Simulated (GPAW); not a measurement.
Runs of GPAW 26.7.0 on GaAs. Symmetry: P6_3mc, No. 186, hexagonal system. Conventional cell: a = 3.994 Å, b = 3.994 Å, c = 6.586 Å, α = 90.00°, β = 90.00°, γ = 120.00°. Around As (site symmetry 3m) lie 4 Ga at 2.45 to 2.46 Å. Ga (site symmetry 3m) has 4 As at 2.45 to 2.46 Å as nearest neighbours. Measurements of this composition are mostly on another form, of space group No. 216.

```tsv
task	level	potentials or basis	spin	cell	k mesh	cutoff (eV)	maxiter	optimizer	fmax	max steps	band path	gap on the mesh (eV)	pressure (GPa)	relaxed volume (Å³/atom)	largest force (eV/Å)
single point	TB-mBJ	GPAW PAW data sets for LDA (gpaw-data 1.2.1), pw	off	as given	6 × 6 × 3	600	150	-	-	-	-	(c)	-	-	-
single point	LDA	the program's PAW data sets (release 1.2.1) made for this functional, pw	off	as given	6 × 6 × 4	450	80	-	-	-	-	(b)	-1.4	-	0.01
relaxation of cell and atoms	SOGGA	PAW data sets generated in the run's folder for this functional, pw	off	relaxed	6 × 6 × 3	600	150	BFGS	0.01 eV/Å	100	-	0.39	0.0	(a)	-
relaxation of cell and atoms	LDA	the program's PAW data sets (release 1.2.1) made for this functional, pw	off	relaxed	6 × 6 × 3	600	150	FIRE	0.05 eV/Å	60	-	0.45	-0.1	22.33	0.01
band structure	SCAN	GPAW PAW data sets (gpaw-data 1.2.1), pw	SOC, no magnetisation	as given	6 × 6 × 3	600	150	-	-	-	GMKGALHA,LM,KH	0.67	0.3	-	0.02
```

Alike in all rows: smearing fermi-dirac 0.05 eV.

Q: Estimate the missing entries.

A: (a) 22.94; (b) 0.31; (c) 1.54.

Caveats: the PAW data sets were made with another functional, which shifts forces and pressure a little (some runs); the real-space grid changes only in steps as the cell moves (some runs); a model potential gives levels but no total energy (some runs); an odd mesh through Γ misses points on the zone boundary, where band edges often lie (some runs); the cutoff is short for stress and forces, so pressures can be off by a GPa or more (some runs); spin-orbit coupling was added after a scalar SCF, so levels and gaps hold it while energy, forces, pressure and moments don't (some runs); this program's spin-orbit splittings come out too wide for heavy elements (some runs).

A k mesh can miss the band edges, and rows without SOC leave out spin-orbit coupling on As, Ga.

Wall-clock times with 4 atoms in the input: LDA single point, 14 s; TB-mBJ single point, 41 s; LDA cell relaxation, 71 s; SOGGA cell relaxation, 85 s; SCAN band structure, 3.3 min. They ran on one thread of Arm Neoverse V1 or Arm Neoverse V2. Each time covers all that its run computed. The hosts were shared with other jobs.
